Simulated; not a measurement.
# ZnF2: a point defect seen from the nuclei (Br on an F site), part 2 of 3

How do the nuclei near a point defect see it? The defect is Br on an F site in ZnF2 (cell charge 0), first unrelaxed. The cell is a supercell built from a computed entry of the Materials Project. Planned: a single point, then a relaxation, then a check of preconditioner.

DFT, PBE, plane-wave PAW, default files, scalar-relativistic, as far as a step names no other. Earlier steps stand in the parts before.

### 3 Ions relaxed

input.yaml, as its differences from that of step 2:

```diff
@@ -56 +56,4 @@
     contact_densities: true
+relax:
+  f_tol: 0.03
+  max_steps: 40
```

On the command line:

```bash
$ dft run input.yaml --threads 1 --pin off --max-ram 3072MiB --backend cpu --events-out ev --progress --plain --runs-dir out
```

Standard output:

```text
Warning: output.stress: scf.convergence.dr2_threshold = 1e-7 eV (the SCF's general default) is looser than the 3.6e-9 eV advised for a printed stress (1e-10 eV for each atom of the cell: 36). What an SCF threshold leaves in a stress goes as its square root, and in the free energy as the threshold itself, and one threshold admits the most on a small cell: of the crystals measured, under no hybrid functional and no lock of the moments, on runs that ended without the residual-converged pass, on stresses that held no estimate of that error, the worst erred by over 100 MPa in a component at 1e-7 eV an atom and by under 5 at 1e-10. Every solve of this run answers to scf.convergence.dr2_threshold, and the tensor of one is reported: a single SCF on the reported geometry and on this run's grids (its basis.xc_grid and basis.ecutrho_ratio typed), with scf.convergence.dr2_threshold at 3.6e-9 eV or tighter, prints it and tightens no other solve. Else set scf.convergence.dr2_threshold to 3.6e-9 eV or tighter. The threshold is an SCF's pass mark: one that does not reach it within its budget of iterations ends unconverged, or closes short of it on a stop that the run arms, and scf.convergence.dr2_threshold's page says what that costs each kind of run
Warning: RAYON_NUM_THREADS=1 ignored (pool sized by the plan → 1); use --threads N
[... 10 set-up lines as earlier in the session ...]
Crystal: 36 atoms, lattice volume = 415.754 Å³
Basis set: ecut = 420 eV, 8103 PW (Γ), exchange–correlation on 90×90×128 points (8 copies of the dense FFT grid, shifted against one another)
Bands: 192, of which v1, the nominal top of the filled ones, is band 156 counted from 1 (155 counted from 0)
[... 2 set-up lines as earlier in the session ...]
k-points: 8 of 18 (time reversal used)
[... 10 set-up lines as earlier in the session ...]
SCF iter   1: F=—  HF=-61215.717838 eV  |F-HF|=—  |Δ(HF+E_count)|=         —  Δρ=2.40e-3  dr2=1.73e-2  ethr=1.77e-3  ⟨swp⟩=6.0  Hψ=6383  notcnv=0  defer=69
preconditioner: auto → Resta (q_TF=auto, 2.601 Å⁻¹)  ε∞=5.0  [insulator: Δε(μ)=3.165 eV  Ē_g=16.137 eV  σ=0.010 eV  W_gap=1.00  n_scr=122 (ndim 8)  ℏωp=32.2 eV  f_vac=0.108  D(μ)=0.00/eV (n_scr^D=0)  ε∞_Penn≈5.0]
SCF iter   2: F=—  HF=-61215.718690 eV  |F-HF|=—  |Δ(HF+E_count)|=   8.52e-4  Δρ=8.99e-4  dr2=3.10e-3  ethr=5.53e-6  ⟨swp⟩=3.0  Hψ=3620  notcnv=0  defer=245
SCF iter   3: F=—  HF=-61215.718704 eV  |F-HF|=—  |Δ(HF+E_count)|=   1.39e-5  Δρ=5.77e-4  dr2=1.74e-3  ethr=9.93e-7  ⟨swp⟩=2.0  Hψ=2390  notcnv=0  defer=245
SCF iter   4: F=—  HF=-61215.718560 eV  |F-HF|=—  |Δ(HF+E_count)|=   1.43e-4  Δρ=1.89e-4  dr2=1.66e-4  ethr=5.56e-7  ⟨swp⟩=2.0  Hψ=2395  notcnv=0  defer=245
SCF iter   5: F=—  HF=-61215.718552 eV  |F-HF|=—  |Δ(HF+E_count)|=   8.28e-6  Δρ=9.38e-5  dr2=4.49e-5  ethr=5.33e-8  ⟨swp⟩=2.0  Hψ=2434  notcnv=0  defer=245
SCF iter   6: F=-61215.718552 eV  HF=-61215.718553 eV  |F-HF|=9.46e-7  |Δ(HF+E_count)|=   8.45e-7  Δρ=2.70e-5  dr2=4.40e-6  ethr=7.21e-9  ⟨swp⟩=5.0  Hψ=5660  notcnv=0
SCF 1 converged in 6 iterations: F = -61215.718552 eV  dr2 = 4.40e-6
relax step   1: F+E_penalty+E_count = -61215.71855207 eV  Δ(F+E_penalty+E_count) = +0.000e0 eV  max|allowed force component| = 4.350e0 eV/Å  Δτ_max = 0.0000 Å  (6 SCF iters, dr2 threshold 2.25e-5 eV, accepted)
Initial density: handed on by an earlier stage of this run
Initial wavefunctions: those handed on with the density
iter 1 solved again at ethr=5.61e-4 eV; its pass at ethr=3.10e-3 eV (dr2=1.75e0 eV) is discarded
SCF iter   1: F=—  HF=-61218.454369 eV  |F-HF|=—  |Δ(HF+E_count)|=         —  Δρ=2.91e-2  dr2=1.76e0  ethr=5.61e-4  ⟨swp⟩=1.2  Hψ=6191  notcnv=0  defer=128
preconditioner: auto → Resta (q_TF=auto, 2.601 Å⁻¹)  ε∞=4.9  [insulator: Δε(μ)=3.113 eV  Ē_g=16.190 eV  σ=0.010 eV  W_gap=1.00  n_scr=122 (ndim 8)  ℏωp=32.2 eV  f_vac=0.102  D(μ)=0.00/eV (n_scr^D=0)  ε∞_Penn≈4.9]
SCF iter   2: F=—  HF=-61217.775391 eV  |F-HF|=—  |Δ(HF+E_count)|=   6.79e-1  Δρ=1.28e-2  dr2=3.47e-1  ethr=5.61e-4  ⟨swp⟩=2.0  Hψ=2404  notcnv=0  defer=128
SCF iter   3: F=—  HF=-61217.637246 eV  |F-HF|=—  |Δ(HF+E_count)|=   1.38e-1  Δρ=3.86e-3  dr2=3.44e-2  ethr=1.11e-4  ⟨swp⟩=2.9  Hψ=2895  notcnv=0  defer=242
SCF iter   4: F=—  HF=-61217.618701 eV  |F-HF|=—  |Δ(HF+E_count)|=   1.85e-2  Δρ=8.43e-4  dr2=1.50e-3  ethr=1.10e-5  ⟨swp⟩=2.6  Hψ=2519  notcnv=0  defer=242
SCF iter   5: F=—  HF=-61217.622249 eV  |F-HF|=—  |Δ(HF+E_count)|=   3.55e-3  Δρ=3.25e-4  dr2=3.04e-4  ethr=4.80e-7  ⟨swp⟩=3.0  Hψ=3032  notcnv=0  defer=242
SCF iter   6: F=—  HF=-61217.622202 eV  |F-HF|=—  |Δ(HF+E_count)|=   4.73e-5  Δρ=1.38e-4  dr2=8.08e-5  ethr=3.21e-8  ⟨swp⟩=3.0  Hψ=6321  notcnv=0
SCF iter   7: F=-61217.622189 eV  HF=-61217.622193 eV  |F-HF|=3.81e-6  |Δ(HF+E_count)|=   8.42e-6  Δρ=3.91e-5  dr2=1.37e-5  ethr=2.59e-8  ⟨swp⟩=4.0  Hψ=4428  notcnv=0
SCF 2 converged in 7 iterations: F = -61217.622189 eV  dr2 = 1.37e-5
relax step   2: F+E_penalty+E_count = -61217.62218949 eV  Δ(F+E_penalty+E_count) = -1.904e0 eV  max|allowed force component| = 1.310e0 eV/Å  Δτ_max = 0.1970 Å  (7 SCF iters, dr2 threshold 1.00e-4 eV, accepted)
SCF iter   1: F=—  HF=-61218.036235 eV  |F-HF|=—  |Δ(HF+E_count)|=         —  Δρ=1.26e-2  dr2=2.94e-1  ethr=1.57e-3  ⟨swp⟩=4.5  Hψ=3577  notcnv=0  defer=234
preconditioner: auto → Resta (q_TF=auto, 2.601 Å⁻¹)  ε∞=5.0  [insulator: Δε(μ)=3.166 eV  Ē_g=16.126 eV  σ=0.010 eV  W_gap=1.00  n_scr=122 (ndim 8)  ℏωp=32.2 eV  f_vac=0.100  D(μ)=0.00/eV (n_scr^D=0)  ε∞_Penn≈5.0]
SCF iter   2: F=—  HF=-61217.923900 eV  |F-HF|=—  |Δ(HF+E_count)|=   1.12e-1  Δρ=5.76e-3  dr2=6.19e-2  ethr=9.41e-5  ⟨swp⟩=2.0  Hψ=2870  notcnv=0  defer=242
SCF iter   3: F=—  HF=-61217.901716 eV  |F-HF|=—  |Δ(HF+E_count)|=   2.22e-2  Δρ=1.07e-3  dr2=2.65e-3  ethr=1.98e-5  ⟨swp⟩=3.0  Hψ=2425  notcnv=0  defer=242
SCF iter   4: F=—  HF=-61217.900547 eV  |F-HF|=—  |Δ(HF+E_count)|=   1.17e-3  Δρ=3.67e-4  dr2=3.85e-4  ethr=8.50e-7  ⟨swp⟩=2.9  Hψ=2690  notcnv=0  defer=242
SCF iter   5: F=—  HF=-61217.900849 eV  |F-HF|=—  |Δ(HF+E_count)|=   3.01e-4  Δρ=1.44e-4  dr2=8.27e-5  ethr=1.23e-7  ⟨swp⟩=2.0  Hψ=2368  notcnv=0  defer=242
SCF iter   6: F=-61217.900841 eV  HF=-61217.900851 eV  |F-HF|=9.84e-6  |Δ(HF+E_count)|=   1.94e-6  Δρ=5.78e-5  dr2=1.91e-5  ethr=2.65e-8  ⟨swp⟩=4.0  Hψ=5127  notcnv=0
SCF 3 converged in 6 iterations: F = -61217.900841 eV  dr2 = 1.91e-5
relax step   3: F+E_penalty+E_count = -61217.90084089 eV  Δ(F+E_penalty+E_count) = -2.787e-1 eV  max|allowed force component| = 3.947e-1 eV/Å  Δτ_max = 0.0849 Å  (6 SCF iters, dr2 threshold 1.00e-4 eV, accepted)
SCF iter   1: F=—  HF=-61218.191468 eV  |F-HF|=—  |Δ(HF+E_count)|=         —  Δρ=1.78e-2  dr2=5.64e-1  ethr=2.24e-3  ⟨swp⟩=4.2  Hψ=3463  notcnv=0  defer=243
preconditioner: auto → Resta (q_TF=auto, 2.601 Å⁻¹)  ε∞=5.0  [insulator: Δε(μ)=3.275 eV  Ē_g=16.090 eV  σ=0.010 eV  W_gap=1.00  n_scr=122 (ndim 8)  ℏωp=32.2 eV  f_vac=0.096  D(μ)=0.00/eV (n_scr^D=0)  ε∞_Penn≈5.0]
SCF iter   2: F=—  HF=-61217.987451 eV  |F-HF|=—  |Δ(HF+E_count)|=   2.04e-1  Δρ=8.26e-3  dr2=1.21e-1  ethr=1.81e-4  ⟨swp⟩=2.0  Hψ=2754  notcnv=0  defer=244
SCF iter   3: F=—  HF=-61217.944705 eV  |F-HF|=—  |Δ(HF+E_count)|=   4.27e-2  Δρ=1.30e-3  dr2=3.52e-3  ethr=3.87e-5  ⟨swp⟩=2.8  Hψ=2412  notcnv=0  defer=244
SCF iter   4: F=—  HF=-61217.943866 eV  |F-HF|=—  |Δ(HF+E_count)|=   8.39e-4  Δρ=4.86e-4  dr2=5.73e-4  ethr=1.13e-6  ⟨swp⟩=3.0  Hψ=3131  notcnv=0  defer=244
SCF iter   5: F=—  HF=-61217.944143 eV  |F-HF|=—  |Δ(HF+E_count)|=   2.76e-4  Δρ=2.88e-4  dr2=2.05e-4  ethr=1.84e-7  ⟨swp⟩=2.0  Hψ=2406  notcnv=0  defer=244
SCF iter   6: F=—  HF=-61217.944137 eV  |F-HF|=—  |Δ(HF+E_count)|=   5.49e-6  Δρ=5.69e-5  dr2=2.56e-5  ethr=6.55e-8  ⟨swp⟩=2.0  Hψ=2538  notcnv=0  defer=244
SCF iter   7: F=-61217.944137 eV  HF=-61217.944138 eV  |F-HF|=1.05e-6  |Δ(HF+E_count)|=   6.06e-7  Δρ=2.65e-5  dr2=4.06e-6  ethr=4.53e-9  ⟨swp⟩=4.0  Hψ=5127  notcnv=0
SCF 4 converged in 7 iterations: F = -61217.944137 eV  dr2 = 4.06e-6
relax step   4: F+E_penalty+E_count = -61217.94413680 eV  Δ(F+E_penalty+E_count) = -4.330e-2 eV  max|allowed force component| = 2.948e-1 eV/Å  Δτ_max = 0.0851 Å  (7 SCF iters, dr2 threshold 1.41e-5 eV, accepted)
SCF iter   1: F=—  HF=-61218.017969 eV  |F-HF|=—  |Δ(HF+E_count)|=         —  Δρ=6.77e-3  dr2=8.37e-2  ethr=1.90e-4  ⟨swp⟩=4.2  Hψ=3539  notcnv=0  defer=240
preconditioner: auto → Resta (q_TF=auto, 2.601 Å⁻¹)  ε∞=5.0  [insulator: Δε(μ)=3.204 eV  Ē_g=16.093 eV  σ=0.010 eV  W_gap=1.00  n_scr=122 (ndim 8)  ℏωp=32.2 eV  f_vac=0.095  D(μ)=0.00/eV (n_scr^D=0)  ε∞_Penn≈5.0]
SCF iter   2: F=—  HF=-61217.985481 eV  |F-HF|=—  |Δ(HF+E_count)|=   3.25e-2  Δρ=3.19e-3  dr2=1.83e-2  ethr=2.68e-5  ⟨swp⟩=2.0  Hψ=2831  notcnv=0  defer=240
SCF iter   3: F=—  HF=-61217.978180 eV  |F-HF|=—  |Δ(HF+E_count)|=   7.30e-3  Δρ=4.28e-4  dr2=4.51e-4  ethr=5.88e-6  ⟨swp⟩=2.1  Hψ=2409  notcnv=0  defer=240
SCF iter   4: F=—  HF=-61217.978256 eV  |F-HF|=—  |Δ(HF+E_count)|=   7.70e-5  Δρ=2.14e-4  dr2=1.12e-4  ethr=1.44e-7  ⟨swp⟩=3.0  Hψ=2938  notcnv=0  defer=240
SCF iter   5: F=—  HF=-61217.978257 eV  |F-HF|=—  |Δ(HF+E_count)|=   4.39e-7  Δρ=1.02e-4  dr2=2.75e-5  ethr=3.58e-8  ⟨swp⟩=2.0  Hψ=2352  notcnv=0  defer=240
SCF iter   6: F=-61217.978250 eV  HF=-61217.978252 eV  |F-HF|=2.20e-6  |Δ(HF+E_count)|=   5.17e-6  Δρ=2.29e-5  dr2=5.03e-6  ethr=2.53e-9  ⟨swp⟩=5.0  Hψ=5555  notcnv=0
SCF 5 converged in 6 iterations: F = -61217.978250 eV  dr2 = 5.03e-6
relax step   5: F+E_penalty+E_count = -61217.97824957 eV  Δ(F+E_penalty+E_count) = -3.411e-2 eV  max|allowed force component| = 6.807e-2 eV/Å  Δτ_max = 0.0326 Å  (6 SCF iters, dr2 threshold 7.89e-6 eV, accepted)
SCF iter   1: F=—  HF=-61217.981443 eV  |F-HF|=—  |Δ(HF+E_count)|=         —  Δρ=1.31e-3  dr2=2.84e-3  ethr=1.82e-5  ⟨swp⟩=3.2  Hψ=2977  notcnv=0  defer=240
preconditioner: auto → Resta (q_TF=auto, 2.601 Å⁻¹)  ε∞=5.0  [insulator: Δε(μ)=3.216 eV  Ē_g=16.092 eV  σ=0.010 eV  W_gap=1.00  n_scr=122 (ndim 8)  ℏωp=32.2 eV  f_vac=0.096  D(μ)=0.00/eV (n_scr^D=0)  ε∞_Penn≈5.0]
SCF iter   2: F=—  HF=-61217.980486 eV  |F-HF|=—  |Δ(HF+E_count)|=   9.57e-4  Δρ=6.04e-4  dr2=6.19e-4  ethr=9.11e-7  ⟨swp⟩=2.2  Hψ=2543  notcnv=0  defer=240
SCF iter   3: F=—  HF=-61217.980279 eV  |F-HF|=—  |Δ(HF+E_count)|=   2.07e-4  Δρ=8.86e-5  dr2=1.78e-5  ethr=1.98e-7  ⟨swp⟩=2.0  Hψ=2463  notcnv=0  defer=240
SCF iter   4: F=—  HF=-61217.980260 eV  |F-HF|=—  |Δ(HF+E_count)|=   1.95e-5  Δρ=4.23e-5  dr2=3.74e-6  ethr=5.72e-9  ⟨swp⟩=3.0  Hψ=3098  notcnv=0  defer=240
SCF iter   5: F=—  HF=-61217.980261 eV  |F-HF|=—  |Δ(HF+E_count)|=   9.78e-7  Δρ=2.35e-5  dr2=1.39e-6  ethr=1.20e-9  ⟨swp⟩=2.0  Hψ=2352  notcnv=0  defer=240
SCF iter   6: F=—  HF=-61217.980261 eV  |F-HF|=—  |Δ(HF+E_count)|=   5.40e-8  Δρ=5.30e-6  dr2=1.86e-7  ethr=4.47e-10  ⟨swp⟩=2.0  Hψ=2533  notcnv=0  defer=240
SCF iter   7: F=-61217.980261 eV  HF=-61217.980261 eV  |F-HF|=1.42e-8  |Δ(HF+E_count)|=   8.53e-9  Δρ=2.19e-6  dr2=3.88e-8  ethr=3.21e-11  ⟨swp⟩=4.2  Hψ=5119  notcnv=0
SCF 6 converged in 7 iterations: F = -61217.980261 eV  dr2 = 3.88e-8
relax step   6: F+E_penalty+E_count = -61217.98026061 eV  Δ(F+E_penalty+E_count) = -2.011e-3 eV  max|allowed force component| = 1.028e-2 eV/Å  Δτ_max = 0.0112 Å  (7 SCF iters, accepted)
NSCF: frozen V_eff on 8 k-points
the band table was solved once a step of the walk had ended and its energy, with any forces and stress, was formed, with the checks that follow a solve (6307 applications of the Hamiltonian). They found nothing against the state; the energy, forces and stress were not computed again (output.eigenvalues in the input reference)
SCF converged after 7 iterations
Free energy (F): -61217.980261 eV
Harris-Foulkes:  -61217.980261 eV  (|F-HF|=1.42e-8)
Internal energy: -61217.980261 eV  (E = F + TS)
E sigma→0 (E₀):  -61217.980261 eV
Fermi energy:    6.348455 eV
--- Per-component energies (eV) ---
[... 14 lines left out ...]
--- Forces (eV/Å), atoms counted from 1 ---
  atom   1  Zn    -0.00111990    -0.00111990     0.00169130
  atom   2  Zn     0.00045165     0.00045165     0.00000000
  atom   3  Zn    -0.00111990    -0.00111990    -0.00169130
  atom   4  Zn     0.00202022     0.00202022     0.00555255
  atom   5  Zn    -0.00387851    -0.00387851     0.00000000
  atom   6  Zn     0.00202022     0.00202022    -0.00555255
[... 30 lines left out ...]
  max |Σ_I F_I| component: 1.09e-4 eV/Å
--- Stress (GPa, compression-positive) ---
       10.423415       2.854065       0.000000
        2.854065      10.423415       0.000000
        0.000000       0.000000      11.375920
  P = ⅓ Tr σ = 10.7409 GPa (107.409 kbar)
--- PAW observables at the nuclei: V_zz in 10²¹ V/m², potentials from the cell's mean, atoms counted from 1 ---
  atom   1  Zn V_zz =    -3.022066   η = 0.8393   by run symmetry: allowed   C_q = -8.9149 MHz
            electrostatic potential = -3942.606640 V   contact ρ = 166579.616180 e/Å³
  atom   2  Zn V_zz =    +0.977374   η = 0.4185   by run symmetry: allowed   C_q = +2.8832 MHz
            electrostatic potential = -3943.007684 V   contact ρ = 166575.324503 e/Å³
  atom   3  Zn V_zz =    -3.022066   η = 0.8393   by run symmetry: allowed   C_q = -8.9149 MHz
            electrostatic potential = -3942.606640 V   contact ρ = 166579.616180 e/Å³
  atom   4  Zn V_zz =    +2.620168   η = 0.1818   by run symmetry: allowed   C_q = +7.7294 MHz
            electrostatic potential = -3943.013995 V   contact ρ = 166574.666848 e/Å³
  atom   5  Zn V_zz =    +1.905213   η = 0.0117   by run symmetry: allowed   C_q = +5.6203 MHz
            electrostatic potential = -3943.114049 V   contact ρ = 166574.634330 e/Å³
  atom   6  Zn V_zz =    +2.620168   η = 0.1818   by run symmetry: allowed   C_q = +7.7294 MHz
            electrostatic potential = -3943.013995 V   contact ρ = 166574.666848 e/Å³
  atom   7  Zn V_zz =    -8.955701   η = 0.3618   by run symmetry: allowed   C_q = -26.4188 MHz
            electrostatic potential = -3942.566121 V   contact ρ = 166585.958156 e/Å³
  atom   8  Zn V_zz =    -1.655320   η = 0.8354   by run symmetry: allowed   C_q = -4.8831 MHz
            electrostatic potential = -3943.008931 V   contact ρ = 166574.724328 e/Å³
  atom   9  Zn V_zz =    -1.655320   η = 0.8354   by run symmetry: allowed   C_q = -4.8831 MHz
            electrostatic potential = -3943.008931 V   contact ρ = 166574.724328 e/Å³
  atom  10  Zn V_zz =    +2.876765   η = 0.3170   by run symmetry: allowed   C_q = +8.4863 MHz
            electrostatic potential = -3942.822590 V   contact ρ = 166574.246389 e/Å³
  atom  11  Zn V_zz =    +1.964382   η = 0.4584   by run symmetry: allowed   C_q = +5.7948 MHz
            electrostatic potential = -3943.128991 V   contact ρ = 166574.983039 e/Å³
  atom  12  Zn V_zz =    +1.964382   η = 0.4584   by run symmetry: allowed   C_q = +5.7948 MHz
            electrostatic potential = -3943.128991 V   contact ρ = 166574.983039 e/Å³
  atom  13  Br V_zz =   -25.951569   η = 0.5682   by run symmetry: allowed   C_q = -161.8338 MHz
            electrostatic potential = -4908.179963 V   contact ρ = 293235.793523 e/Å³
  atom  14  F  V_zz =    -8.815015   η = 0.7434   by run symmetry: allowed
            electrostatic potential = -738.016967 V   contact ρ = 3127.363456 e/Å³
  atom  15  F  V_zz =    -8.815015   η = 0.7434   by run symmetry: allowed
            electrostatic potential = -738.016967 V   contact ρ = 3127.363456 e/Å³
  atom  16  F  V_zz =    -8.912388   η = 0.3946   by run symmetry: allowed
            electrostatic potential = -738.296643 V   contact ρ = 3127.366738 e/Å³
  atom  17  F  V_zz =    -8.882786   η = 0.5472   by run symmetry: allowed
            electrostatic potential = -738.464974 V   contact ρ = 3127.321779 e/Å³
  atom  18  F  V_zz =    -8.882786   η = 0.5472   by run symmetry: allowed
            electrostatic potential = -738.464974 V   contact ρ = 3127.321779 e/Å³
  atom  19  F  V_zz =    -8.924929   η = 0.3796   by run symmetry: allowed
            electrostatic potential = -738.343295 V   contact ρ = 3127.553228 e/Å³
  atom  20  F  V_zz =    -8.935480   η = 0.4350   by run symmetry: allowed
            electrostatic potential = -738.249668 V   contact ρ = 3127.330625 e/Å³
  atom  21  F  V_zz =    -8.924929   η = 0.3796   by run symmetry: allowed
            electrostatic potential = -738.343295 V   contact ρ = 3127.553228 e/Å³
  atom  22  F  V_zz =    -8.481120   η = 0.6015   by run symmetry: allowed
            electrostatic potential = -738.372743 V   contact ρ = 3127.566459 e/Å³
  atom  23  F  V_zz =    -8.887855   η = 0.4660   by run symmetry: allowed
            electrostatic potential = -738.312054 V   contact ρ = 3127.321305 e/Å³
  atom  24  F  V_zz =    -8.481120   η = 0.6015   by run symmetry: allowed
            electrostatic potential = -738.372743 V   contact ρ = 3127.566459 e/Å³
  atom  25  F  V_zz =    -9.031767   η = 0.0122   by run symmetry: allowed
            electrostatic potential = -737.670921 V   contact ρ = 3127.500817 e/Å³
  atom  26  F  V_zz =    -9.241051   η = 0.4493   by run symmetry: allowed
            electrostatic potential = -737.926389 V   contact ρ = 3127.261189 e/Å³
  atom  27  F  V_zz =    -9.241051   η = 0.4493   by run symmetry: allowed
            electrostatic potential = -737.926389 V   contact ρ = 3127.261189 e/Å³
  atom  28  F  V_zz =    -9.051443   η = 0.5486   by run symmetry: allowed
            electrostatic potential = -738.219379 V   contact ρ = 3127.505985 e/Å³
  atom  29  F  V_zz =    -8.842434   η = 0.3771   by run symmetry: allowed
            electrostatic potential = -738.271991 V   contact ρ = 3127.390385 e/Å³
  atom  30  F  V_zz =    -8.842434   η = 0.3771   by run symmetry: allowed
            electrostatic potential = -738.271991 V   contact ρ = 3127.390385 e/Å³
  atom  31  F  V_zz =    -8.924929   η = 0.3796   by run symmetry: allowed
            electrostatic potential = -738.343295 V   contact ρ = 3127.553228 e/Å³
  atom  32  F  V_zz =    -8.935480   η = 0.4350   by run symmetry: allowed
            electrostatic potential = -738.249668 V   contact ρ = 3127.330625 e/Å³
  atom  33  F  V_zz =    -8.924929   η = 0.3796   by run symmetry: allowed
            electrostatic potential = -738.343295 V   contact ρ = 3127.553228 e/Å³
  atom  34  F  V_zz =    -8.481120   η = 0.6015   by run symmetry: allowed
            electrostatic potential = -738.372743 V   contact ρ = 3127.566459 e/Å³
  atom  35  F  V_zz =    -8.887855   η = 0.4660   by run symmetry: allowed
            electrostatic potential = -738.312054 V   contact ρ = 3127.321305 e/Å³
  atom  36  F  V_zz =    -8.481120   η = 0.6015   by run symmetry: allowed
            electrostatic potential = -738.372743 V   contact ρ = 3127.566459 e/Å³
--- Band table (eV; the first three rows and the last of 8) ---
[... 4 lines left out ...]
--- Relaxed structure (6 steps of the walk, 6 accepted, 0 SCFs on fresh bases) ---
  F+E_penalty+E_count = -61217.98026061 eV   max|allowed force component| = 1.028e-2 eV/Å
  atoms:
[... 36 lines left out ...]
--- Löwdin populations: 36 sites ---
  site symbol       q [e]
[... 36 lines left out ...]
  spilling = 0.004841 (of n_electrons = 312.000000)
```

Run time: 8.7 min. Hardware: 1 thread of Arm Neoverse V1, shared host; peak memory 1.1 GiB.

Step by step:

| step | energy change (eV) | largest force component (eV/Å) |
| --- | --- | --- |
| 1 | 0.0000 | 4.350 |
| 2 | -1.9036 | 1.310 |
| 3 | -2.1823 | 0.395 |
| 4 | -2.2256 | 0.295 |
| 5 | -2.2597 | 0.068 |
| 6 | -2.2617 | 0.010 |

Largest displacement: 0.286 Å (atom 7, Zn); mean 0.115 Å.

State: gap on the mesh 3.22 eV, largest force 0.011 eV/Å, pressure 10.7 GPa.

Beside the values of step 2 (V_zz in 10²¹ V/m²; 10 of 20 rows, with the four largest changes of size):

| site | atoms | V_zz, PBE | V_zz, PBE relaxed | η, PBE | η, PBE relaxed |
| --- | --- | --- | --- | --- | --- |
| Br | 13 | -24.3 | -26.0 | 0.18 | 0.57 |
| Zn7 | 7 | -6.55 | -8.96 | 0.42 | 0.36 |
| Zn1 | 1, 3 | -5.22 | -3.02 | 0.54 | 0.84 |
| F25 | 25 | -8.26 | -9.03 | 0.19 | 0.01 |
| F19 | 19, 21, 31, … | -8.60 | -8.92 | 0.34 | 0.38 |
| F22 | 22, 24, 34, … | -8.73 | -8.48 | 0.48 | 0.60 |
| F14 | 14, 15 | -8.63 | -8.82 | 0.57 | 0.74 |
| F28 | 28 | -8.90 | -9.05 | 0.41 | 0.55 |
| Zn10 | 10 | 2.15 | 2.88 | 0.10 | 0.32 |
| Zn2 | 2 | 2.09 | 0.98 | 0.01 | 0.42 |

Site by site (atoms counted from 1): 12 of 20, those nearest the defect, the farthest of each element and the two largest gradients.

| site | atoms | distance from the defect (Å) | V_zz (10²¹ V/m²) | η | C_Q (MHz) |
| --- | --- | --- | --- | --- | --- |
| Br | 13 | 0.00 | -26.0 | 0.57 | -162 (⁸¹Br) |
| Zn7 | 7 | 2.21 | -8.96 | 0.36 | -26.4 (⁶⁷Zn) |
| Zn1 | 1, 3 | 2.37 | -3.02 | 0.84 | -8.91 (⁶⁷Zn) |
| F25 | 25 | 2.62 | -9.03 | 0.01 | – |
| F19 | 19, 21, 31, 33 | 3.02 | -8.92 | 0.38 | – |
| F22 | 22, 24, 34, 36 | 3.02 | -8.48 | 0.60 | – |
| F14 | 14, 15 | 3.13 | -8.82 | 0.74 | – |
| F28 | 28 | 3.38 | -9.05 | 0.55 | – |
| Zn10 | 10 | 3.61 | 2.88 | 0.32 | 8.49 (⁶⁷Zn) |
| F26 | 26, 27 | 4.30 | -9.24 | 0.45 | – |
| F17 | 17, 18 | 5.63 | -8.88 | 0.55 | – |
| Zn5 | 5 | 6.03 | 1.91 | 0.01 | 5.62 (⁶⁷Zn) |

Direction of the V_zz axis (Cartesian unit vector):

```csv
site,atom,x,y,z
Zn1,1,-0.32,-0.32,0.89
Zn2,2,0.71,0.71,0.00
Zn4,4,0.68,0.68,0.27
Zn5,5,0.71,0.71,0.00
Zn7,7,0.71,0.71,0.00
Zn8,8,-0.50,-0.50,0.71
Zn10,10,-0.71,0.71,0.00
Zn11,11,0.71,-0.71,0.00
Br,13,0.71,-0.71,0.00
F14,14,0.71,-0.71,0.00
```

The sizes of the gradients above 0.15 moved by 5 % in the median, 53 % at the site that moves most (small gradients counted from 0.15; Zn2, 2.09 to 0.98), with a change of sign at Zn8.

(Continued in part 3 of 3.)
